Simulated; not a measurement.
**BN: a line through an energy map**

One line of a two-coordinate grid on BN (P6_3mc, No. 186; 4 atoms in the cell): shift of N3 along [0 0 1] is varied, at c/a of the conventional cell at fixed volume = 1.521.

Program: an electronic-structure code. Level of theory: DFT PBE, scalar-relativistic, plane waves, PAW. These are calculated values, not measurements.

## (1) The structure to begin with

It takes space group P6_3mc (No. 186, hexagonal). Conventional cell: a = 2.555 Å, b = 2.555 Å, c = 4.225 Å, α = 90.00°, β = 90.00°, γ = 120.00°. B (site symmetry 3m) is surrounded by 4 N at 1.57 to 1.58 Å. N (site symmetry 3m) has 4 B at 1.57 to 1.58 Å as nearest neighbours.

Structure file:

```
B N
1.0
     2.55462    0.00000    0.00000
    -1.27731    2.21237    0.00000
     0.00000    0.00000    4.22455
B N
2 2
Direct
  0.66667 0.33333 0.99981
  0.33333 0.66667 0.49981
  0.66667 0.33333 0.62519
  0.33333 0.66667 0.12519
```

It goes back to a database entry, which need not be the stable form.

It is the result of an earlier relaxation at this level (volume 5.97 Å³/atom; gap on the mesh: 5.23 eV).

## (2) The scan

Atoms count from 1 in the order of the input.

The energy is mapped over a free internal coordinate and the cell.

- shift of N3 along [0 0 1], its symmetry partners moved as symmetry demands (measured in the relaxed cell): 11 values from −0.25 to 0.25 Å
- c/a of the conventional cell at fixed volume: 11 values from 1.521 to 1.786

Nothing else is relaxed (all other coordinates fixed). Energies count from the relaxed crystal. Points are written as (first, second).

## (3) The run at (−0.25 Å, 1.521)

input.yaml

```yaml
crystal:
  lattice:
    - [2.6266166594, 0.0, 0.0]
    - [-1.3133083297, 2.2747167531, 0.0]
    - [0.0, 0.0, 3.9961345856]
  atoms:
    - { symbol: B, position: [0.6666666667, 0.3333333333, 0.9998064452] }
    - { symbol: B, position: [0.3333333333, 0.6666666667, 0.4998064452] }
    - { symbol: "N", position: [0.6666666667, 0.3333333333, 0.5660156466] }
    - { symbol: "N", position: [0.3333333333, 0.6666666667, 0.0660156466] }
basis:
  ecutwfc: 520.0
kpoints:
  mp_grid: { grid: [12, 12, 6] }
hamiltonian:
  xc: pbe
scf:
  occupations: { method: gaussian, width: 0.05 }
output:
  forces: true
  stress: true
  eigenvalues: true
  write_density: true
  write_potential: true
  elf: true
  volumetric_format: npy
```

Started as:

```
dft run input.yaml --threads 1 --pin off --max-ram 2048MiB --backend cpu --events-out ev --progress --plain --runs-dir out
```

Further runs follow: the other points of the line.

What does the calculation give? Wanted: for each run, shift of N3 along [0 0 1], its symmetry partners moved as symmetry demands; energy; slope; pressure; largest force on an atom.

As calculated:

| shift of N3 along [0 0 1], its symmetry partners moved as symmetry demands (measured in the relaxed cell) (Å) | step | energy (meV/atom) | slope (meV/atom per Å) | pressure (GPa) | band gap on the k-mesh (eV) | largest force on an atom (eV/Å) |
| --- | --- | --- | --- | --- | --- | --- |
| −0.25 | 3 | 325 | −1565 | 5.2 | 3.80 | 3.3 |
| −0.20 | – | 249 | −1476 | 3.5 | 4.10 | 3.1 |
| −0.15 | 4 | 180 | −1259 | 2.2 | 4.49 | 2.7 |
| −0.10 | 5 | 125 | −911 | 1.6 | 4.94 | 1.9 |
| −0.05 | 6 | 91 | −429 | 2.1 | 5.46 | 0.9 |
| 0.00 | 7 | 85 | 193 | 3.9 | 5.48 | 0.4 |
| 0.05 | 8 | 113 | 960 | 7.4 | 4.77 | 2.0 |
| 0.10 | 9 | 183 | 1882 | 12.9 | 4.07 | 4.0 |
| 0.15 | 10 | 304 | 2974 | 20.8 | 3.40 | 6.3 |
| 0.20 | 11 | 484 | 4261 | 31.7 | 2.79 | 9.0 |
| 0.25 | 12 | 734 | 5782 | 46.0 | 2.28 | 12.2 |

Energies count from the relaxed crystal. Rows without a step come from runs not printed here or follow by symmetry. Slopes come from the forces and the stress, not from differences of energies.

**Reading.** Along the line the energy is lowest at 0.00 Å, 85 meV/atom from the zero. A fit to energies and slopes at the lowest point and its two neighbours puts the minimum at −0.014 Å, with a curvature of about 13000 meV/atom per Å². The highest point, at 0.25 Å, lies 649 meV/atom above the lowest. This is one cut through a surface in two coordinates; the map's lowest point lies off it. A rigid map gives upper bounds: relaxing the other coordinates can only lower a point.

Time and hardware: 12 timed runs behind this (inputs of 4 atoms) took 2.7 s to 5.7 min of wall time each (median 2.8 s), on one thread of Arm Neoverse V1. Of these: PBE single point (10 runs), 2.7 to 4 s each; PBE cell relaxation, 12 s. The times give a sense of scale, and aren't a controlled comparison. The hosts were shared, so the times are rough. The program was a development build.
